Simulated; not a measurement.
# In7Cu10: a trial structure relaxed, part 2 of 3

Aim: relax In7Cu10 from this start, structure listed in a database for this formula (C2/m, No. 12), and see where it ends.

DFT PBE, scalar-relativistic, plane waves, PAW. Earlier steps stand in the parts before.

**3. A loose first relaxation**

input.yaml reads:

```yaml
crystal:
  lattice:
    - [6.9055904587, -5.9276346087, 0.0]
    - [6.9055904587, 5.9276346087, 0.0]
    - [-0.1058811872, 0.0, 6.6962593082]
  atoms:
    - { symbol: In, position: [0.12000052, 0.56886458, 0.3856014] }
    - { symbol: In, position: [0.53524902, 0.53524902, 0.28257755] }
    - { symbol: In, position: [0.84285782, 0.29469094, 0.1967844] }
    - { symbol: In, position: [0.87999948, 0.43113542, 0.6143986] }
    - { symbol: In, position: [0.2369461, 0.2369461, 0.06541116] }
    - { symbol: In, position: [0.70530906, 0.15714218, 0.8032156] }
    - { symbol: In, position: [0.16585593, 0.16585593, 0.49924204] }
    - { symbol: In, position: [0.15714218, 0.70530906, 0.8032156] }
    - { symbol: In, position: [0.43113542, 0.87999948, 0.6143986] }
    - { symbol: In, position: [0.83414407, 0.83414407, 0.50075796] }
    - { symbol: In, position: [0.29469094, 0.84285782, 0.1967844] }
    - { symbol: In, position: [0.46475098, 0.46475098, 0.71742245] }
    - { symbol: In, position: [0.7630539, 0.7630539, 0.93458884] }
    - { symbol: In, position: [0.56886458, 0.12000052, 0.3856014] }
    - { symbol: Cu, position: [0.21757296, 0.99575228, 0.84765394] }
    - { symbol: Cu, position: [0.70696766, 0.48203615, 0.93982002] }
    - { symbol: Cu, position: [0.11177186, 0.88822814, 0.5] }
    - { symbol: Cu, position: [0.81823721, 0.59196683, 0.27530112] }
    - { symbol: Cu, position: [0.78242704, 0.00424772, 0.15234606] }
    - { symbol: Cu, position: [0.48203615, 0.70696766, 0.93982002] }
    - { symbol: Cu, position: [0.40803317, 0.18176279, 0.72469888] }
    - { symbol: Cu, position: [0.88822814, 0.11177186, 0.5] }
    - { symbol: Cu, position: [0.29303234, 0.51796385, 0.06017998] }
    - { symbol: Cu, position: [0.00424772, 0.78242704, 0.15234606] }
    - { symbol: Cu, position: [0.18176279, 0.40803317, 0.72469888] }
    - { symbol: Cu, position: [0.95108248, 0.95108248, 0.83314] }
    - { symbol: Cu, position: [0.0, 0.5, 0.0] }
    - { symbol: Cu, position: [0.64928273, 0.64928273, 0.60826316] }
    - { symbol: Cu, position: [0.59196683, 0.81823721, 0.27530112] }
    - { symbol: Cu, position: [0.99575228, 0.21757296, 0.84765394] }
    - { symbol: Cu, position: [0.51796385, 0.29303234, 0.06017998] }
    - { symbol: Cu, position: [0.04891752, 0.04891752, 0.16686] }
    - { symbol: Cu, position: [0.5, 0.0, 0.0] }
    - { symbol: Cu, position: [0.35071727, 0.35071727, 0.39173684] }
basis:
  ecutwfc: 420
kpoints:
  mp_grid: { grid: [2, 2, 4] }
hamiltonian:
  xc: pbe
scf:
  occupations: { method: gaussian, width: 0.1 }
  lower_state_search: "off"
output:
  forces: true
  stress: true
  eigenvalues: true
relax:
  adjacent_minimum: "off"
  f_tol: 0.04
  max_steps: 70
  cell: { stress_tol: 0.4 }
```

Command:

```bash
dft run input.yaml --threads 8 --pin off --max-ram 20480MiB --backend cpu --events-out ev --progress --plain --runs-dir out
```

What it wrote:

```text
Warning: RAYON_NUM_THREADS=8 ignored (pool sized by the plan → 8); use --threads N
Engine: dft, aarch64-unknown-linux-gnu
Pseudopotentials: kind: paw
Pseudopotential: In, paw, valence charge 13, recommended cutoff 420 eV (normal), In.paw
Pseudopotential: Cu, paw, valence charge 19, recommended cutoff 420 eV (normal), Cu.paw
Functional definition: PBE
  parameter kappa = 0.804
  parameter beta = 0.06672455060314922
  exchange = pbe_x(kappa = kappa, mu = beta*pi^2/3)
  correlation = pbe_c(beta = beta)
Crystal: 34 atoms, lattice volume = 548.207 Å³
Basis set: ecut = 420 eV, 10667 PW (Γ), exchange–correlation on 128×128×90 points (8 copies of the dense FFT grid, shifted against one another)
Bands: 338, of which v1, the nominal top of the filled ones, is band 281 counted from 1 (280 counted from 0)
Symmetry: 4 space group operations
Space group: C2/m (ITA 12), of the structure as read, at distance tolerance 8.2e-5 Å
k-points: 9 of 16
Non-local potential: In, projectors of the file, l = 0: 2, l = 1: 2, l = 2: 2, l = 3: 2
Non-local potential: Cu, projectors of the file, l = 0: 3, l = 1: 2, l = 2: 3, l = 3: 1
PAW form: soft (Blöchl's): semilocal exchange-correlation on the pseudo side does not see the compensation charge
PAW one-centre angular grid: In, 590 points (default); XC on 64 Gauss nodes
PAW one-centre angular grid: Cu, 590 points (default); XC on 64 Gauss nodes
Initial density: superposition of atomic densities (neutral atoms: chi_scale 0, normalization atom), corrected by the library's trained network
Initial wavefunctions: pseudopotential atomic-orbital guess
Functional: x = pbe(κ = 0.804, μ = 0.2195149727645171), c = pbe(β = 0.06672455060314922)
SCF iter   1: F=—  HF=-210873.168025 eV  |F-HF|=—  |Δ(HF+E_count)|=         —  Δρ=2.17e-3  dr2=4.29e-2  ethr=1.77e-3  ⟨swp⟩=5.1  Hψ=10554  notcnv=0  defer=179
preconditioner: auto → Kerker (q_TF=auto, 2.740 Å⁻¹)  [metal: Δε(μ)=0.022 eV  Ē_g=12.251 eV  σ=0.100 eV  W_gap=0.13  n_scr=174 (ndim 8)  ℏωp=31.8 eV  f_vac=0.006  D(μ)=11.97/eV (n_scr^D=66)]
SCF iter   2: F=—  HF=-210873.166409 eV  |F-HF|=—  |Δ(HF+E_count)|=   1.62e-3  Δρ=1.11e-3  dr2=1.82e-2  ethr=7.64e-6  ⟨swp⟩=1.9  Hψ=3882  notcnv=0  defer=205
SCF iter   3: F=—  HF=-210873.164979 eV  |F-HF|=—  |Δ(HF+E_count)|=   1.43e-3  Δρ=8.94e-4  dr2=7.21e-3  ethr=3.24e-6  ⟨swp⟩=2.0  Hψ=3726  notcnv=0  defer=205
SCF iter   4: F=—  HF=-210873.163930 eV  |F-HF|=—  |Δ(HF+E_count)|=   1.05e-3  Δρ=2.11e-4  dr2=6.51e-4  ethr=1.28e-6  ⟨swp⟩=2.0  Hψ=3633  notcnv=0  defer=205
SCF iter   5: F=—  HF=-210873.163853 eV  |F-HF|=—  |Δ(HF+E_count)|=   7.67e-5  Δρ=8.59e-5  dr2=8.98e-5  ethr=1.16e-7  ⟨swp⟩=2.0  Hψ=3757  notcnv=0  defer=205
SCF iter   6: F=—  HF=-210873.164321 eV  |F-HF|=—  |Δ(HF+E_count)|=   4.68e-4  Δρ=7.29e-5  dr2=2.08e-5  ethr=1.60e-8  ⟨swp⟩=2.0  Hψ=4495  notcnv=0  defer=205
SCF iter   7: F=—  HF=-210873.164321 eV  |F-HF|=—  |Δ(HF+E_count)|=   7.68e-7  Δρ=2.69e-5  dr2=6.63e-6  ethr=3.71e-9  ⟨swp⟩=2.1  Hψ=4997  notcnv=0  defer=205
SCF iter   8: F=—  HF=-210873.164319 eV  |F-HF|=—  |Δ(HF+E_count)|=   1.10e-6  Δρ=1.07e-5  dr2=1.63e-6  ethr=1.18e-9  ⟨swp⟩=2.0  Hψ=3666  notcnv=0  defer=205
SCF iter   9: F=—  HF=-210873.164319 eV  |F-HF|=—  |Δ(HF+E_count)|=   2.39e-7  Δρ=3.95e-6  dr2=3.07e-7  ethr=2.90e-10  ⟨swp⟩=2.0  Hψ=3861  notcnv=0  defer=205
SCF iter  10: F=-210873.164319 eV  HF=-210873.164319 eV  |F-HF|=4.98e-8  |Δ(HF+E_count)|=   3.57e-8  Δρ=2.51e-6  dr2=4.45e-8  ethr=1.78e-11  ⟨swp⟩=9.0  Hψ=13572  notcnv=0
SCF 1 converged in 10 iterations: F = -210873.164319 eV  dr2 = 4.45e-8
relax step   1: F+E_penalty+E_count = -210873.16431913 eV  Δ(F+E_penalty+E_count) = +0.000e0 eV  max|allowed force component| = 1.285e-1 eV/Å  Δτ_max = 0.0000 Å  P = +4.067 GPa  Ω = 548.207 Å³  (10 SCF iters, dr2 threshold 1.00e-7 eV, accepted)
[... 15 lines left out ...]
relax step   2: F+E_penalty+E_count = -210873.45821620 eV  Δ(F+E_penalty+E_count) = -2.939e-1 eV  max|allowed force component| = 5.306e-2 eV/Å  Δτ_max = 0.0272 Å  P = -0.414 GPa  Ω = 574.674 Å³  energy of the carried Pulay correction = -1.421e-2 eV  (8 SCF iters, dr2 threshold 3.40e-6 eV, accepted)
[... 12 lines left out ...]
relax step   3: F+E_penalty+E_count = -210873.46773282 eV  Δ(F+E_penalty+E_count) = -9.517e-3 eV  max|allowed force component| = 3.171e-2 eV/Å  Δτ_max = 0.0109 Å  P = -0.047 GPa  Ω = 572.172 Å³  energy of the carried Pulay correction = -1.289e-2 eV  (7 SCF iters, dr2 threshold 1.08e-6 eV, accepted)
[... 11 lines left out ...]
relax step   4: F+E_penalty+E_count = -210873.47886714 eV  Δ(F+E_penalty+E_count) = -1.113e-2 eV  max|allowed force component| = 3.168e-2 eV/Å  Δτ_max = 0.0000 Å  P = -0.068 GPa  Ω = 572.172 Å³  stress off target by 1.45e-1 GPa  SCF on the basis re-selected at this cell (its energy is not comparable with the rows above)  (6 SCF iters)
basis re-selected at this cell: Δ(F+E_penalty+E_count) = -1.113e-2 eV, ΔP = -0.022 GPa vs the last step (what re-selecting the basis moved, of the pressure what is left beyond the Pulay correction that the steps carried, after the strain that the cell walked since its last selection, with what the two solves' SCF thresholds leave and, on support functions, any second-order correction that the steps lacked; it is no measure of the basis error at this ecutwfc). The dense FFT grid was sized anew with the basis: this SCF ran on 64×64×48 points, the steps before it on 64×64×45, so part of this shift can come from that change (see relax.cell in the input reference). This SCF's stress stands 1.45e-1 GPa from its target on what of the cell is left free (relax.cell.stress_tol is 4.00e-1 GPa) and its largest allowed force component is 3.17e-2 eV/Å (relax.f_tol is 4.00e-2 eV/Å): within both
SCF converged after 6 iterations
Free energy (F): -210873.478867 eV
Harris-Foulkes:  -210873.478867 eV  (|F-HF|=6.26e-9)
Internal energy: -210873.420284 eV  (E = F + TS)
E sigma→0 (E₀):  -210873.449576 eV
Entropy (-TS):   -0.058583 eV (-1.723 meV/atom)
Fermi energy:    13.659200 eV
--- Per-component energies (eV) ---
  E_band       = -8189.607306
  E_kinetic    = 9399.288177
  E_local      = -114774.742253  (includes V_loc(G=0)·N_el)
  E_nonlocal   = 12972.564176
  E_hartree    = 50635.032040
  E_xc         = -4802.764094
  E_vxc        = -3698.720920  (∫ρ·V_xc dr)
  E_paw        = -91464.654658  (= ΣΔE_a)
  E_vpaw       = -13358.092012  (= ΣTr[D̂ρ^β])
  E_aug_tail   = 0.006022  (compensation charges beyond the density's cutoff)
  E_ewald      = -72838.149696
  E_smearing   = -0.058583  (= −TS)
  E_closure    = 0.000000  (closes the sum)
  Σ components = -210873.478867   (vs F -210873.478867, Δ=0.00e0)
--- Forces (eV/Å), atoms counted from 1 ---
  atom   1  In     0.00145128     0.00481415    -0.01504533
  atom   2  In     0.00057960    -0.00000000     0.00317030
  atom   3  In    -0.01172793     0.00220771    -0.00764909
  atom   4  In    -0.00145128    -0.00481415     0.01504533
  atom   5  In     0.00429042     0.00000000     0.00375044
  atom   6  In     0.01172793     0.00220771     0.00764909
  atom   7  In    -0.00131200    -0.00000000    -0.00148704
  atom   8  In     0.01172793    -0.00220771     0.00764909
  atom   9  In    -0.00145128     0.00481415     0.01504533
  atom  10  In     0.00131200     0.00000000     0.00148704
  atom  11  In    -0.01172793    -0.00220771    -0.00764909
  atom  12  In    -0.00057960     0.00000000    -0.00317030
  atom  13  In    -0.00429042    -0.00000000    -0.00375044
  atom  14  In     0.00145128    -0.00481415    -0.01504533
  atom  15  Cu    -0.00406850     0.00269973    -0.03007203
  atom  16  Cu     0.01602529     0.00805085     0.01197286
  atom  17  Cu    -0.00000000     0.00316106     0.00000000
  atom  18  Cu    -0.02308003     0.00739305    -0.00128895
  atom  19  Cu     0.00406850    -0.00269973     0.03007203
  atom  20  Cu     0.01602529    -0.00805085     0.01197286
  atom  21  Cu     0.02308003     0.00739305     0.00128895
  atom  22  Cu     0.00000000    -0.00316106    -0.00000000
  atom  23  Cu    -0.01602529    -0.00805085    -0.01197286
  atom  24  Cu     0.00406850     0.00269973     0.03007203
  atom  25  Cu     0.02308003    -0.00739305     0.00128895
  atom  26  Cu    -0.03168075     0.00000000     0.00397475
  atom  27  Cu     0.00000000    -0.00000000    -0.00000000
  atom  28  Cu    -0.00544386    -0.00000000    -0.01751821
  atom  29  Cu    -0.02308003    -0.00739305    -0.00128895
  atom  30  Cu    -0.00406850    -0.00269973    -0.03007203
  atom  31  Cu    -0.01602529     0.00805085    -0.01197286
  atom  32  Cu     0.03168075    -0.00000000    -0.00397475
  atom  33  Cu     0.00000000     0.00000000    -0.00000000
  atom  34  Cu     0.00544386     0.00000000     0.01751821
  max |Σ_I F_I| component: 1.21e-17 eV/Å
--- Stress (GPa, compression-positive) ---
       -0.034314       0.000000      -0.090698
        0.000000      -0.100464      -0.000000
       -0.090698      -0.000000      -0.070084
  P = ⅓ Tr σ = -0.0683 GPa (-0.683 kbar)
--- Band table (eV; the first three rows and the last of 9) ---
  k-point 0: bands = ["-99.4224", "-99.4224", "-99.2665", "-99.2665", "-99.2656", "-99.2655", "-99.2365", "-99.2359", "-99.2354", "-99.2349", "-99.2258", "-99.2245", "-99.1480", "-99.1478", "-99.1464", "-99.1464", "-99.1244", "-99.1228", "-98.8988", "-98.8988", "-56.8242", "-56.8242", "-56.7980", "-56.7980", "-56.7595", "-56.7595", "-56.6625", "-56.6624", "-56.6584", "-56.6584", "-56.6527", "-56.6527", "-56.6458", "-56.6458", "-56.6421", "-56.6413", "-56.6405", "-56.6394", "-56.6377", "-56.6355", "-56.6153", "-56.6146", "-56.6113", "-56.6101", "-56.6088", "-56.6066", "-56.6003", "-56.5986", "-56.5951", "-56.5944", "-56.5934", "-56.5923", "-56.5922", "-56.5768", "-56.5754", "-56.5740", "-56.5661", "-56.5643", "-56.5571", "-56.5541", "-56.5390", "-56.5332", "-56.5270", "-56.5251", "-56.5180", "-56.5179", "-56.5149", "-56.5119", "-56.4859", "-56.4857", "-56.4856", "-56.4824", "-56.4539", "-56.4423", "-56.2888", "-56.2888", "-56.2834", "-56.2834", "-56.2611", "-56.2611", "-1.0890", "-1.0779", "-1.0287", "-1.0170", "-1.0169", "-1.0101", "-1.0093", "-0.9943", "-0.9841", "-0.9824", "-0.9784", "-0.9735", "-0.9690", "-0.9610", "-0.9580", "-0.9474", "-0.9456", "-0.9454", "-0.9303", "-0.9282", "-0.9278", "-0.9217", "-0.9212", "-0.9189", "-0.9039", "-0.9004", "-0.8971", "-0.8903", "-0.8864", "-0.8803", "-0.8793", "-0.8767", "-0.8695", "-0.8530", "-0.8502", "-0.8462", "-0.8457", "-0.8455", "-0.8402", "-0.8378", "-0.8240", "-0.8195", "-0.8129", "-0.8100", "-0.8048", "-0.8011", "-0.7962", "-0.7954", "-0.7946", "-0.7903", "-0.7902", "-0.7861", "-0.7860", "-0.7839", "-0.7775", "-0.7751", "-0.7619", "-0.7578", "-0.7566", "-0.7523", "-0.7443", "-0.7416", "-0.7398", "-0.7320", "-0.7195", "-0.6995", "-0.6803", "-0.6712", "-0.6698", "-0.6646", "3.7187", "5.4284", "5.5998", "5.6201", "5.7414", "6.6647", "6.8701", "7.0945", "7.1176", "7.6199", "8.0148", "8.2149", "8.2342", "8.2814", "8.4771", "8.6280", "8.8568", "8.9148", "9.0000", "9.1263", "9.1823", "9.1870", "9.2504", "9.4633", "9.4926", "9.6078", "9.6297", "9.6630", "9.6979", "9.7092", "9.7611", "9.7957", "9.8457", "9.8533", "9.9087", "9.9105", "9.9486", "9.9836", "9.9964", "10.0413", "10.0484", "10.0723", "10.0812", "10.0929", "10.1025", "10.1291", "10.1580", "10.1620", "10.1792", "10.2053", "10.2170", "10.2254", "10.2291", "10.2428", "10.2840", "10.3096", "10.3171", "10.3336", "10.3581", "10.3601", "10.3961", "10.4133", "10.4416", "10.4800", "10.4878", "10.4911", "10.4989", "10.5361", "10.5529", "10.5696", "10.5931", "10.5997", "10.6408", "10.6747", "10.6773", "10.6796", "10.6880", "10.6907", "10.7054", "10.7191", "10.7200", "10.7420", "10.7734", "10.7810", "10.7953", "10.7987", "10.8137", "10.8977", "10.9112", "10.9434", "10.9579", "10.9688", "10.9844", "10.9978", "11.0002", "11.0344", "11.0656", "11.0703", "11.0880", "11.1118", "11.1120", "11.1473", "11.1710", "11.1873", "11.2169", "11.2451", "11.2492", "11.2553", "11.2703", "11.2756", "11.3290", "11.4315", "11.4413", "11.4442", "11.4660", "11.6358", "11.7267", "11.7538", "11.8822", "11.8959", "11.9279", "12.2174", "12.3689", "12.5287", "12.7110", "12.7733", "12.8048", "12.8635", "12.8997", "13.0355", "13.0430", "13.3399", "13.5443", "13.6783", "13.7349", "15.2582", "15.3855", "15.4302", "15.5709", "15.5725", "15.6866", "15.8327", "16.0898", "16.3360", "16.4610", "16.5211", "16.6997", "16.7177", "16.8673", "17.0237", "17.1166", "17.2072", "17.2291", "17.2468", "17.3536", "17.9262", "17.9477", "18.4107", "18.6865", "18.8411", "18.8726", "18.9756", "19.0473", "19.1720", "19.2556", "19.3331", "19.7672", "19.9504", "20.2627", "20.3309", "20.4984", "20.5223", "20.5657", "20.6706", "20.7639", "20.9851", "20.9952", "21.0465", "21.0634", "21.1325", "21.2809", "21.3771", "21.6746", "21.6921", "21.7962", "21.8683", "22.1609", "22.6298"]
[... 3 lines left out ...]
--- Relaxed structure (3 steps of the walk, 3 accepted, 1 SCFs on fresh bases) ---
  F+E_penalty+E_count = -210873.47886714 eV   max|allowed force component| = 3.168e-2 eV/Å   (the final SCF, on the basis selected at the relaxed cell)
  cell:  # Å, volume = 572.1715 Å³
    - [7.031726090441053, -6.0371195727220615, -0.016758568642165704]
    - [7.031726090441053, 6.0371195727220615, -0.016758568642165704]
    - [-0.12406574541413067, 0.0, 6.739436394068841]
  atoms:
    - { symbol: In, position: [0.12006628338709922, 0.5685508534435622, 0.3847815291854735] }
    - { symbol: In, position: [0.534327714223568, 0.534327714223568, 0.2833222072127551] }
    - { symbol: In, position: [0.845193623007835, 0.2954190114097786, 0.19750331826614767] }
    - { symbol: In, position: [0.8799337166129008, 0.43144914655643796, 0.6152184708145263] }
    - { symbol: In, position: [0.2360959076435857, 0.2360959076435857, 0.06743925138838867] }
    - { symbol: In, position: [0.7045809885902214, 0.15480637699216487, 0.8024966817338522] }
    - { symbol: In, position: [0.166527075801847, 0.166527075801847, 0.4971268535779589] }
    - { symbol: In, position: [0.15480637699216487, 0.7045809885902214, 0.8024966817338522] }
    - { symbol: In, position: [0.43144914655643796, 0.8799337166129008, 0.6152184708145263] }
    - { symbol: In, position: [0.8334729241981529, 0.8334729241981529, 0.502873146422041] }
    - { symbol: In, position: [0.2954190114097786, 0.845193623007835, 0.19750331826614767] }
    - { symbol: In, position: [0.46567228577643194, 0.46567228577643194, 0.716677792787245] }
    - { symbol: In, position: [0.7639040923564142, 0.7639040923564142, 0.9325607486116113] }
    - { symbol: In, position: [0.5685508534435622, 0.12006628338709922, 0.3847815291854735] }
    - { symbol: Cu, position: [0.21634957649408998, 0.9971635829702318, 0.8459589393226441] }
    - { symbol: Cu, position: [0.7068580586330162, 0.48388805694595044, 0.9409306570963867] }
    - { symbol: Cu, position: [0.10979516377538572, 0.8902048362246143, 0.5] }
    - { symbol: Cu, position: [0.8173972517198074, 0.5923065861342005, 0.2741836788538521] }
    - { symbol: Cu, position: [0.7836504235059099, 0.0028364170297680343, 0.154041060677356] }
    - { symbol: Cu, position: [0.48388805694595044, 0.7068580586330162, 0.9409306570963867] }
    - { symbol: Cu, position: [0.40769341386579966, 0.18260274828019257, 0.7258163211461481] }
    - { symbol: Cu, position: [0.8902048362246143, 0.10979516377538572, 0.5] }
    - { symbol: Cu, position: [0.2931419413669838, 0.5161119430540496, 0.05906934290361318] }
    - { symbol: Cu, position: [0.0028364170297680343, 0.7836504235059099, 0.154041060677356] }
    - { symbol: Cu, position: [0.18260274828019257, 0.40769341386579966, 0.7258163211461481] }
    - { symbol: Cu, position: [0.9519273725325365, 0.9519273725325365, 0.8340019426462907] }
    - { symbol: Cu, position: [-7.540287296457782e-18, 0.5, -2.168404344971009e-19] }
    - { symbol: Cu, position: [0.6491061665836645, 0.6491061665836645, 0.6069100349383308] }
    - { symbol: Cu, position: [0.5923065861342005, 0.8173972517198074, 0.2741836788538521] }
    - { symbol: Cu, position: [0.9971635829702318, 0.21634957649408998, 0.8459589393226441] }
    - { symbol: Cu, position: [0.5161119430540496, 0.2931419413669838, 0.05906934290361318] }
    - { symbol: Cu, position: [0.04807262746746338, 0.04807262746746338, 0.16599805735370937] }
    - { symbol: Cu, position: [0.5, -7.540287296457782e-18, -2.168404344971009e-19] }
    - { symbol: Cu, position: [0.3508938334163356, 0.3508938334163356, 0.39308996506166904] }
```

Wall time 2 min (8 threads of Arm Neoverse V1, shared host); peak memory 7.1 GiB.

Step by step:

```
step  E - E(step 1) (eV/cell)  largest force component (eV/Å)  pressure (GPa)  volume (Å³)
   1                   0.0000                          0.1285            4.07       548.21
   2                  -0.2939                          0.0531           -0.41       574.67
   3                  -0.3034                          0.0317           -0.05       572.17
   4                  -0.3145                          0.0317           -0.07       572.17
```

Step 1 is the start. Step 4 repeats the geometry before it on a plane-wave basis chosen anew for that cell, so its energy need not be comparable with the rows above.

|  | before | after | change |
| --- | --- | --- | --- |
| a (Å) | 9.101 | 9.268 | +1.8 % |
| b (Å) | 9.101 | 9.268 | +1.8 % |
| c (Å) | 6.697 | 6.741 | +0.6 % |
| α (°) | 90.69 | 90.90 | +0.2 % |
| β (°) | 90.69 | 90.90 | +0.2 % |
| γ (°) | 81.28 | 81.30 | 0.0 % |
| volume (Å³/atom) | 16.12 | 16.83 | +4.4 % |
| shortest distance (Å) | 2.520 | 2.548 | +1.1 % |
| space group (0.01 Å) | C2/m | C2/m | same |

Forces and stress were held to the start's 4 operations: a distortion of lower symmetry was not tested.

[end of part 2 of 3]
